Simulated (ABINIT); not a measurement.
Input of an ABINIT 10.8.3 (patched build) run:

The input run.abi:

```
ndtset 7
scalecart1 3*0.9795861087
scalecart2 3*0.9864848297
scalecart3 3*0.9932883884
scalecart4 3*1.0000000000
scalecart5 3*1.0066227096
scalecart6 3*1.0131594038
scalecart7 3*1.0196128224

pp_dirpath "./"
pseudos "Fe.LDA_PW-JTH.xml, Al.LDA_PW-JTH.xml, B.LDA_PW-JTH.xml"

acell 3*1.0 Angstrom
rprim
     3.8223220000     0.0000000000     0.0000000000
     0.0000000000     3.8223220000     0.0000000000
     0.0000000000     0.0000000000     3.8223220000
ntypat 3
znucl 26 13 5
natom 5
typat 1 1 1 2 3
xred
     0.0000000000     0.0000000000     0.5000000000
     0.0000000000     0.5000000000     0.0000000000
     0.5000000000     0.0000000000     0.0000000000
     0.5000000000     0.5000000000     0.5000000000
     0.0000000000     0.0000000000     0.0000000000

ecut 707.496042 eV
pawecutdg 48.0
pawovlp 30

kptopt 1
ngkpt 5 5 5
nshiftk 1
shiftk 0.0 0.0 0.0

ixc 7

nband 35
occopt 3
tsmear 0.00183747

nsppol 2
spinat
     0.0000000000     0.0000000000     3.0000000000
     0.0000000000     0.0000000000     3.0000000000
     0.0000000000     0.0000000000     3.0000000000
     0.0000000000     0.0000000000     0.0000000000
     0.0000000000     0.0000000000     0.0000000000

nstep 100
tolvrs 1.0e-9

iomode 3
prtwf 0
prtden 0
prteig 0
prtebands 0
enunit 2
prtvol 2
```

Potentials or basis: JTH PAW LDA v2.0.

The run is started by

```sh
$ mpirun --bind-to none -np 4 abinit run.abi > log 2>&1
```

(1) Estimate the equilibrium volume.

(2) Estimate the bulk modulus.

Answers

(1) 10.35 Å³/atom (rough: see the caveat).

(2) 215 GPa (rough).

Caveat: pressures at fixed basis lie under the slope of the energies; the minimum lies near or beyond the end of the volumes run; the atomic spheres overlap.

Cost: the LDA equation of state behind this (5 atoms in its input) took 3.9 min of wall time on 4 MPI ranks of Intel Xeon Platinum 8259CL (Skylake/Cascade Lake). The host was shared with other jobs, which can slow a run.
